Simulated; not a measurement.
# BN: O on a N site, part 2 of 3

What does O on a N site do to the electrons of BN (P6_3mc host)? The defect is relaxed in a supercell and its densities are compared with the perfect crystal's.

DFT PBE, scalar-relativistic, plane waves, PAW.

## Step 4: The neutral defect

File input.yaml:

```yaml
crystal:
  lattice:
    - [-3.830909, 2.211777, -4.226855]
    - [3.830909, -2.211777, -4.226855]
    - [-3.830909, -6.63533, 4.226855]
  atoms:
    - { symbol: B, position: [0.6603042111, 0.3258700734, -0.0002234608], spin: 0.2 }
    - { symbol: B, position: [0.1666631081, 0.8318274543, -0.0002289434] }
    - { symbol: B, position: [0.8341295454, -7.27288e-05, 0.8328117197] }
    - { symbol: B, position: [0.3345510426, 0.4991523488, 0.8322183974] }
    - { symbol: B, position: [0.0019063783, 0.6660103385, 0.6656721339] }
    - { symbol: B, position: [0.501419178, 0.1659245421, 0.6660800527] }
    - { symbol: B, position: [0.168723926, 0.3331059843, 0.4997378012] }
    - { symbol: B, position: [0.6687602288, 0.8331396914, 0.4998144539] }
    - { symbol: B, position: [0.3359894241, 0.0001053947, 0.3338632387] }
    - { symbol: B, position: [0.8351077644, 0.4996205968, 0.3334632925] }
    - { symbol: B, position: [0.5020814482, 0.6666842515, 0.1673209843] }
    - { symbol: B, position: [0.0010915193, 0.166897086, 0.166734916] }
    - { symbol: B, position: [0.5841182594, 0.9155583162, -0.000226293] }
    - { symbol: B, position: [0.1027524371, 0.4068359394, -0.0002371429], spin: 0.2 }
    - { symbol: B, position: [0.7430756962, 0.5865248348, 0.8213083734], spin: 0.2 }
    - { symbol: B, position: [0.2512846229, 0.0816811717, 0.8328767495] }
    - { symbol: B, position: [0.9184119119, 0.2497615239, 0.6660571848] }
    - { symbol: B, position: [0.4180484085, 0.7497714617, 0.6655603488] }
    - { symbol: B, position: [0.0850162078, 0.9176199944, 0.5001773889] }
    - { symbol: B, position: [0.5846089058, 0.4172117084, 0.4993701005] }
    - { symbol: B, position: [0.2521212227, 0.5834837683, 0.3334811033] }
    - { symbol: B, position: [0.752272082, 0.0839804113, 0.3339864556] }
    - { symbol: B, position: [0.4181720615, 0.2485766313, 0.1666714917] }
    - { symbol: B, position: [0.9215286985, 0.7649806113, 0.1782336702], spin: 0.2 }
    - { symbol: O, position: [0.8486641849, 0.5159325953, -0.0002111827], spin: 0.2 }
    - { symbol: "N", position: [0.3537901704, 0.0178678774, -0.00023247] }
    - { symbol: "N", position: [0.0210962496, 0.1854129227, 0.832892233] }
    - { symbol: "N", position: [0.5207227374, 0.6859974471, 0.8330011566] }
    - { symbol: "N", position: [0.1876621622, 0.8524205405, 0.6663469669] }
    - { symbol: "N", position: [0.6880293113, 0.3526951079, 0.6664420516] }
    - { symbol: "N", position: [0.3544662104, 0.5195659572, 0.4994786474] }
    - { symbol: "N", position: [0.8547710735, 0.0198599001, 0.5000678378] }
    - { symbol: "N", position: [0.5210887238, 0.1858477113, 0.3331957001] }
    - { symbol: "N", position: [0.0213685076, 0.6860378847, 0.3331067336] }
    - { symbol: "N", position: [0.6875041613, 0.8527637161, 0.1665445686] }
    - { symbol: "N", position: [0.1879750526, 0.3522888523, 0.1666468625] }
    - { symbol: "N", position: [0.7708783215, 0.1033036205, -0.00022684] }
    - { symbol: "N", position: [0.2712087074, 0.6009304268, -0.0002277585] }
    - { symbol: "N", position: [0.9360478551, 0.7684331373, 0.8325517226] }
    - { symbol: "N", position: [0.4380933322, 0.269149739, 0.833174113] }
    - { symbol: "N", position: [0.1049017882, 0.436001006, 0.6664161364] }
    - { symbol: "N", position: [0.6046604723, 0.9363220988, 0.6663976913] }
    - { symbol: "N", position: [0.2716243622, 0.1029317903, 0.5000606682] }
    - { symbol: "N", position: [0.7713362428, 0.6026541831, 0.4994929434] }
    - { symbol: "N", position: [0.4382749983, 0.7693544527, 0.3331346538] }
    - { symbol: "N", position: [0.938036431, 0.2696948983, 0.3331536161] }
    - { symbol: "N", position: [0.6046835141, 0.4357430602, 0.166367795] }
    - { symbol: "N", position: [0.1032686092, 0.9356457011, 0.1669966138] }
magnetization:
  spin_polarized: true
basis:
  ecutwfc: 420
  fft_grid_basis: typed
kpoints:
  mp_grid: { grid: [2, 2, 2] }
hamiltonian:
  xc: pbe
  pseudopotentials: { kind: paw }
scf:
  occupations: { method: gaussian, width: 0.05 }
output:
  forces: true
  stress: false
  eigenvalues: true
  bader: true
  write_density: true
  volumetric_format: npy
  populations: true
```

On the command line:

```bash
$ dft run input.yaml --threads 4 --pin off --max-ram 10240MiB --backend cpu --events-out ev --progress --plain --runs-dir out
```

What it wrote:

```text
Warning: RAYON_NUM_THREADS=4 ignored (pool sized by the plan → 4); use --threads N
Engine: dft, aarch64-unknown-linux-gnu
Pseudopotentials: kind: paw
Pseudopotential: B, paw, valence charge 3, recommended cutoff 420 eV (normal), B.paw
Pseudopotential: O, paw, valence charge 6, recommended cutoff 420 eV (normal), O.paw
Pseudopotential: N, paw, valence charge 5, recommended cutoff 420 eV (normal), N.paw
Functional definition: PBE
  parameter kappa = 0.804
  parameter beta = 0.06672455060314922
  exchange = pbe_x(kappa = kappa, mu = beta*pi^2/3)
  correlation = pbe_c(beta = beta)
Crystal: 48 atoms, lattice volume = 286.517 Å³
Basis set: ecut = 420 eV, 5613 PW (Γ), exchange–correlation on 90×90×120 points (8 copies of the dense FFT grid, shifted against one another)
Bands: 145, of which v1, the nominal top of the filled ones, is band 97 counted from 1 (96 counted from 0)
Symmetry: 1 space group operations
Space group: P1 (ITA 1), of the structure as read, at distance tolerance 6.6e-5 Å
Magnetic group: BNS 1.1 (UNI 1), of the structure as read, at distance tolerance 6.6e-5 Å
k-points: 8
Non-local potential: B, projectors of the file, l = 0: 2, l = 1: 2, l = 2: 1
Non-local potential: O, projectors of the file, l = 0: 2, l = 1: 2, l = 2: 1
Non-local potential: N, projectors of the file, l = 0: 2, l = 1: 2, l = 2: 1
PAW form: soft (Blöchl's): semilocal exchange-correlation on the pseudo side does not see the compensation charge
PAW one-centre angular grid: B, 110 points (default); XC on 64 Gauss nodes
PAW one-centre angular grid: O, 110 points (default); XC on 64 Gauss nodes
PAW one-centre angular grid: N, 110 points (default); XC on 64 Gauss nodes
Initial density: superposition of atomic densities (chi_scale 0.1, normalization cell, long waves kept (reshape's long-wave potential 0.26 eV rms))
Starting moments: Σ|m| = 1 μB on 5 of 48 sites
Initial wavefunctions: pseudopotential atomic-orbital guess
Functional: x = pbe(κ = 0.804, μ = 0.2195149727645171), c = pbe(β = 0.06672455060314922)
SCF iter   1: F=—  HF=-13209.331322 eV  |F-HF|=—  |Δ(HF+E_count)|=         —  Δρ=7.32e-2 (↑7.32e-2 ↓7.25e-2)  dr2=5.48e1  dr2_m=5.95e-2  M=0.145 μB ∫|m|=0.230 μB  β_m=0.30  ethr=3.10e-3  ⟨swp⟩=6.0  Hψ=9718  notcnv=0  defer=326
preconditioner: auto → Resta (q_TF=auto, 2.554 Å⁻¹)  ε∞=3.9  [insulator: Δε(μ)=0.068 eV  Ē_g=17.957 eV  σ=0.050 eV  W_gap=0.55  n_scr=78 (ndim 8)  ℏωp=30.5 eV  f_vac=0.000  D(μ)=5.05/eV (n_scr^D=32)  ε∞_Penn≈3.9]
spin=Collinear: Resta preconditioning applied to the charge; magnetization (m = ρ↑ − ρ↓) channel mixes plain (no charge-response kernel on spin).
SCF iter   2: F=—  HF=-13197.679647 eV  |F-HF|=—  |Δ(HF+E_count)|=    1.17e1  Δρ=4.45e-2 (↑4.45e-2 ↓4.45e-2)  dr2=1.92e1  dr2_m=3.30e-2  M=0.025 μB ∫|m|=0.136 μB  β_m=0.30  ethr=3.10e-3  ⟨swp⟩=2.8  Hψ=4234  notcnv=0  defer=652
SCF iter   3: F=—  HF=-13192.415333 eV  |F-HF|=—  |Δ(HF+E_count)|=    5.26e0  Δρ=2.10e-2 (↑2.02e-2 ↓2.10e-2)  dr2=2.86e0  dr2_m=1.45e-2  M=0.086 μB ∫|m|=0.153 μB  β_m=0.30  ethr=3.10e-3  ⟨swp⟩=3.4  Hψ=3801  notcnv=0  defer=652
[... 5 lines left out ...]
spin-set hold released at iteration 7 (site moments contracting): the magnetisation degrees of freedom join the quasi-Newton model from the next iteration; the mixer history was flushed
[... 4 lines left out ...]
SCF iter  12: F=—  HF=-13191.867070 eV  |F-HF|=—  |Δ(HF+E_count)|=   1.03e-6  Δρ=5.21e-6 (↑5.13e-6 ↓5.21e-6)  dr2=9.41e-8  dr2_m=4.30e-8  M=0.000 μB ∫|m|=0.001 μB  β_m=0.79  ethr=5.18e-11  ⟨swp⟩=16.4  Hψ=16083  notcnv=0
SCF iter  13: F=—  HF=-13191.867070 eV  |F-HF|=—  |Δ(HF+E_count)|=   9.45e-8  Δρ=1.61e-6 (↑1.61e-6 ↓1.48e-6)  dr2=3.04e-9  dr2_m=5.26e-9  M=0.000 μB ∫|m|=0.000 μB  β_m=0.90  ethr=4.88e-11  ⟨swp⟩=3.6  Hψ=5864  notcnv=0
SCF iter  14: F=-13191.867070 eV  HF=-13191.867070 eV  |F-HF|=2.00e-11  |Δ(HF+E_count)|=   1.48e-8  Δρ=2.24e-7 (↑2.17e-7 ↓2.24e-7)  dr2=2.44e-10  dr2_m=7.05e-11  M=0.000 μB ∫|m|=0.000 μB  ethr=1.58e-12  ⟨swp⟩=3.0  Hψ=5033  notcnv=0
SCF 1 converged in 14 iterations: F = -13191.867070 eV  dr2 = 2.44e-10
WARN: the starting moments were not kept: the SCF closed with an absolute magnetisation of 2.7e-5 μB, where they sum to 1 μB in size (5 sites). That is at most 0.1 of that sum. Measured as dr2_m measures the in/out step, that magnetisation stands 3.1e-11 eV from none, at or under the dr2_threshold of 1.0e-7 eV: it is no larger than a step whose dr2_m would equal this threshold. The system may hold no moment; this SCF shows only that its start led to no more than that. To try another start: raise the starting moments (crystal.atoms[].spin, magnetization.per_species, magnetization.initial_magnetization, or on a non-collinear deck that types none of these the spinor_matrix: blocks that start its atoms; where the total moment is fixed, keep their sum and leave initial_magnetization as it is; typed ones take the place of any that the run laid by itself, positive ones on a crystal's lanthanoids without a Hubbard term where scf.initial_density.shell_occupations: [] is typed) or, if the notice of its spin-set hold's release reads "site moments contracting" or "site moments show no strong build", lengthen the hold (scf.mixing.spin_hold: { on: { confirm: 4 } }). Each may lead to a state that holds a moment. A second SCF, from the converged charge density, with the starting moments and any scf.initial_density.shell_occupations laid on it anew, would have followed, and was not run: the deck does not ask for one (magnetization.retry_lost_moments is false, the default). To let it run, set magnetization.retry_lost_moments: true and run the deck again, where that key's refused combinations let it; where memory then withholds it, that run's warning says so.
SCF converged after 14 iterations
Magnetization: 0.0000 μB (96.5000 up, 96.5000 down)
Absolute magnetization: 0.0000 μB (∫|ρ↑−ρ↓|, with the PAW one-centre terms)
Spin contamination: 0.0000 ħ² per cell (⟨S²⟩ above its minimum at these occupations)
Per-site moments (μB) at R_I (Å): [(-7.189262350423363e-8, 0.6377865094048865), (4.879155977839404e-7, 0.649064562934458), (3.927671064530718e-8, 0.6457521808216644), (4.9490972322651414e-8, 0.644924896814859), (3.025054162671811e-8, 0.6469571597449117), (-8.779464530636265e-9, 0.6456065006054118), (5.1801318450341356e-8, 0.6472063774385433), (5.193972330406921e-8, 0.6471787314752658), (3.005589608953187e-8, 0.6469780671052496), (-9.201598259600249e-9, 0.6456352287592857), (4.922905042189911e-8, 0.6449070354665862), (3.8898281494589826e-8, 0.6457642916993005), (1.6447182426583077e-7, 0.6466500515351644), (1.7476245488856876e-6, 0.6321309142271209), (1.0432553806680584e-6, 0.6329193168169659), (1.8374153770685275e-7, 0.6456746434382624), (1.9900923280231604e-7, 0.6455345663473759), (1.4154329184252746e-7, 0.6461746361252535), (1.6097479460371118e-7, 0.6463751983225585), (1.6118458058102874e-7, 0.6463963765431796), (1.9885510568060278e-7, 0.6455676158149418), (1.413625866432658e-7, 0.6461685938442873), (1.8368267444781878e-7, 0.6456564994654476), (1.0391131009912198e-6, 0.6329131794705907), (-5.380062603975941e-7, 0.6597949272308548), (-4.0071649633613036e-7, 0.6467066682606123), (-5.699364709895144e-7, 0.6321309142271209), (-3.246391223903994e-7, 0.6334603342664795), (-5.0786278300639824e-8, 0.6456746434382624), (-3.103968775937725e-7, 0.6329193168169659), (-1.602757740409194e-7, 0.6455676158149418), (-1.604138398820416e-7, 0.6455345663473759), (-5.0364525756563216e-8, 0.6456564994654476), (-3.084411767840145e-7, 0.6329131794705907), (-3.2305576497538816e-7, 0.6334158816296763), (-5.694067907467084e-7, 0.6321681649848936), (3.909529912682364e-7, 0.63847739588375), (-7.854281035671594e-7, 0.6338478456662907), (-2.9238050924213397e-7, 0.6353453833147327), (3.9839589451124696e-7, 0.6378073962364649), (-3.1405492747364175e-8, 0.644924896814859), (-1.303890540172949e-7, 0.6457521808216644), (-8.159756797331396e-8, 0.6456065006054118), (-8.190658666157919e-8, 0.6456352287592857), (-3.136049773634543e-8, 0.6449070354665862), (-1.3005243650626728e-7, 0.6457642916993005), (3.985626947705418e-7, 0.6377865094048865), (-2.9022435732016664e-7, 0.6353535113796204)]
Free energy (F): -13191.867070 eV
Harris-Foulkes:  -13191.867070 eV  (|F-HF|=2.00e-11)
Internal energy: -13191.865257 eV  (E = F + TS)
E sigma→0 (E₀):  -13191.866164 eV
Entropy (-TS):   -0.001813 eV (-0.038 meV/atom)
Fermi energy:    16.724862 eV
--- Per-component energies (eV) ---
  E_band       = 602.302596
  E_kinetic    = 4485.409488
  E_local      = -4379.579190  (includes V_loc(G=0)·N_el)
  E_nonlocal   = 1359.234849
  E_hartree    = 1246.606170
  E_xc         = -2252.704927
  E_vxc        = -2802.668420  (∫ρ·V_xc dr)
  E_paw        = -4983.794276  (= ΣΔE_a)
  E_vpaw       = -553.311740  (= ΣTr[D̂ρ^β])
  E_aug_tail   = 0.004761  (compensation charges beyond the density's cutoff)
  E_ewald      = -8667.042132
  E_smearing   = -0.001813  (= −TS)
  E_closure    = -0.000000  (closes the sum)
  Σ components = -13191.867070   (vs F -13191.867070, Δ=0.00e0)
--- Forces (eV/Å), atoms counted from 1 ---
  atom   1  B      0.00168631    -0.00018565    -0.00545508
  atom   2  B     -0.00221878     0.00101841    -0.00077958
  atom   3  B      0.00023496    -0.00275370     0.00047235
  atom   4  B     -0.00193458    -0.00085196     0.00278549
  atom   5  B     -0.00096935    -0.00231095     0.00257686
  atom   6  B     -0.00043810    -0.00317396     0.00072735
  atom   7  B      0.00030656     0.00021945     0.00185680
  atom   8  B      0.00021378     0.00000829     0.00063219
  atom   9  B     -0.00159623     0.00095401     0.00101564
  atom  10  B      0.00151201     0.00109520     0.00086594
  atom  11  B     -0.00127671     0.00133495    -0.00200937
  atom  12  B      0.00131976     0.00167099     0.00185512
  atom  13  B     -0.00168666     0.00080870     0.00135027
  atom  14  B      0.00401154    -0.00427629     0.00620555
  atom  15  B      0.00578675     0.00358401     0.00068004
  atom  16  B     -0.00169273     0.00053119    -0.00096783
  atom  17  B     -0.00104941    -0.00059909    -0.00037267
  atom  18  B     -0.00062999     0.00105081    -0.00225034
  atom  19  B      0.00119049     0.00024105    -0.00161360
  atom  20  B      0.00087406    -0.00163853    -0.00194780
  atom  21  B     -0.00221980     0.00077574     0.00031259
  atom  22  B      0.00004974    -0.00009604    -0.00112747
  atom  23  B     -0.00183591     0.00296778    -0.00158676
  atom  24  B     -0.00148591    -0.00526842    -0.00016883
  atom  25  O     -0.00466465     0.00410264     0.00261019
  atom  26  N      0.00388490    -0.00406494     0.00207799
  atom  27  N     -0.00043533    -0.00075508    -0.00141905
  atom  28  N     -0.00054816    -0.00073493    -0.00081071
  atom  29  N     -0.00118894    -0.00020223    -0.00049980
  atom  30  N     -0.00010924     0.00083195    -0.00151393
  atom  31  N     -0.00224917    -0.00078332    -0.00153874
  atom  32  N      0.00059272     0.00225186    -0.00012669
  atom  33  N     -0.00087522     0.00094074     0.00102768
  atom  34  N     -0.00048349     0.00004424     0.00114843
  atom  35  N      0.00294777    -0.00028980     0.00171974
  atom  36  N      0.00129864     0.00006897    -0.00159915
  atom  37  N     -0.00044687    -0.00004121    -0.00355871
  atom  38  N      0.00486052    -0.00210476     0.00114643
  atom  39  N     -0.00238987    -0.00209358     0.00117583
  atom  40  N     -0.00135296    -0.00277057    -0.00274706
  atom  41  N     -0.00082041     0.00021824    -0.00059002
  atom  42  N     -0.00118446     0.00243989     0.00160489
  atom  43  N      0.00101234     0.00084485     0.00022362
  atom  44  N     -0.00059133     0.00133230     0.00088292
  atom  45  N      0.00274890     0.00027555     0.00102900
  atom  46  N     -0.00157756     0.00030339    -0.00030298
  atom  47  N      0.00083794     0.00172184    -0.00262168
  atom  48  N      0.00258325     0.00335713    -0.00038999
  max |Σ_I F_I| component: 1.49e-5 eV/Å
--- Band table (eV; the first three rows and the last of 16) ---
[... 4 lines left out ...]
--- Löwdin populations: 48 sites ---
  site symbol       q [e]    m [muB]
     0      B      2.6274    -0.0000
     1      B      2.6869     0.0000
     2      B      2.6823     0.0000
     3      B      2.6824     0.0000
     4      B      2.6839     0.0000
     5      B      2.6840    -0.0000
     6      B      2.6840     0.0000
     7      B      2.6839     0.0000
     8      B      2.6839     0.0000
     9      B      2.6840    -0.0000
    10      B      2.6824     0.0000
    11      B      2.6823     0.0000
    12      B      2.6862     0.0000
    13      B      2.6568     0.0000
    14      B      2.6495     0.0000
    15      B      2.6843     0.0000
    16      B      2.6874     0.0000
    17      B      2.6867     0.0000
    18      B      2.6858     0.0000
    19      B      2.6858     0.0000
    20      B      2.6874     0.0000
    21      B      2.6867     0.0000
    22      B      2.6843     0.0000
    23      B      2.6495     0.0000
    24      O      6.2792    -0.0000
    25      N      5.2904    -0.0000
    26      N      5.2845    -0.0000
    27      N      5.2853    -0.0000
    28      N      5.2954    -0.0000
    29      N      5.2862    -0.0000
    30      N      5.2878    -0.0000
    31      N      5.2877    -0.0000
    32      N      5.2954    -0.0000
    33      N      5.2862    -0.0000
    34      N      5.2853    -0.0000
    35      N      5.2845    -0.0000
    36      N      5.2899     0.0000
    37      N      5.2846    -0.0000
    38      N      5.2859    -0.0000
    39      N      5.2891     0.0000
    40      N      5.2888    -0.0000
    41      N      5.2875    -0.0000
    42      N      5.2877    -0.0000
    43      N      5.2877    -0.0000
    44      N      5.2888    -0.0000
    45      N      5.2875    -0.0000
    46      N      5.2891     0.0000
    47      N      5.2859    -0.0000
  spilling = 0.004257 (of n_electrons = 193.000000)
--- Bader charges: 48 sites ---
  site symbol  charge [e]  shift [e]    m [muB]
     0      B      2.1843     0.0004     0.0000
     1      B      2.1500     0.0003     0.0000
     2      B      2.1571     0.0003     0.0000
     3      B      2.1572     0.0003     0.0000
     4      B      2.1555     0.0003     0.0000
     5      B      2.1576     0.0003     0.0000
     6      B      2.1572     0.0003     0.0000
     7      B      2.1572     0.0003     0.0000
     8      B      2.1555     0.0003     0.0000
     9      B      2.1575     0.0003     0.0000
    10      B      2.1573     0.0003     0.0000
    11      B      2.1571     0.0003     0.0000
    12      B      2.1531     0.0003     0.0000
    13      B      2.1331     0.0003     0.0000
    14      B      2.1487     0.0004     0.0000
    15      B      2.1509     0.0003     0.0000
    16      B      2.1547     0.0003     0.0000
    17      B      2.1519     0.0003     0.0000
    18      B      2.1522     0.0003     0.0000
    19      B      2.1522     0.0003     0.0000
    20      B      2.1547     0.0003     0.0000
    21      B      2.1519     0.0003     0.0000
    22      B      2.1510     0.0003     0.0000
    23      B      2.1489     0.0004     0.0000
    24      O     -1.4937     0.0000     0.0000
    25      N     -2.1743     0.0003     0.0000
    26      N     -2.2004     0.0003     0.0000
    27      N     -2.1974     0.0003     0.0000
    28      N     -2.1676     0.0003     0.0000
    29      N     -2.1949     0.0003     0.0000
    30      N     -2.1770     0.0003     0.0000
    31      N     -2.1771     0.0003     0.0000
    32      N     -2.1676     0.0003     0.0000
    33      N     -2.1949     0.0003     0.0000
    34      N     -2.1974     0.0003     0.0000
    35      N     -2.2005     0.0003     0.0000
    36      N     -2.1813     0.0003     0.0000
    37      N     -2.1933     0.0003     0.0000
    38      N     -2.1914     0.0003     0.0000
    39      N     -2.1837     0.0003     0.0000
    40      N     -2.1721     0.0003     0.0000
    41      N     -2.1731     0.0003     0.0000
    42      N     -2.1745     0.0003     0.0000
    43      N     -2.1745     0.0003     0.0000
    44      N     -2.1721     0.0003     0.0000
    45      N     -2.1731     0.0003     0.0000
    46      N     -2.1838     0.0003     0.0000
    47      N     -2.1913     0.0003     0.0000
  estimated error of the sums over rays = 6.6e-4 e
```

It took 2.7 min on 4 threads of Arm Neoverse V1, shared host; peak memory 1.5 GiB.

Density of the defect cell less that of the perfect one in a lattice plane of the grid's cell (edges 6.12 and 6.12 Å, at 1.000 of the third edge), which holds B and O and N.

Ten even steps from '0' (-0.35 e/Å³) to '9' (3.50 e/Å³):
```
000000011110000000000000
000000011110000000000000
000000000000000000000000
000000000000000000000000
000000000000000000000000
000000000000000000000000
000000000000000000000000
000000000000000000012100
000001111100000000147730
000011111000000000259930
000011111000000000134410
000001110000000000001100
000011110000000000000000
001111100000010000000000
000111000000000000000000
000000000000000110000000
000000000000000000000000
000000000000000000000000
000000000000000000000000
000000000000000000000000
```
Columns run along the first of these edges and rows up along the second, over one cell in 24 and 20 even steps from the bottom left corner. Atoms in the plane (fractional): B at (0.66, 0.33), B at (0.17, 0.83), B at (0.58, 0.92), B at (0.10, 0.41), O at (0.85, 0.52), N at (0.35, 0.02), N at (0.77, 0.10), N at (0.27, 0.60).

(Continued in part 3 of 3.)
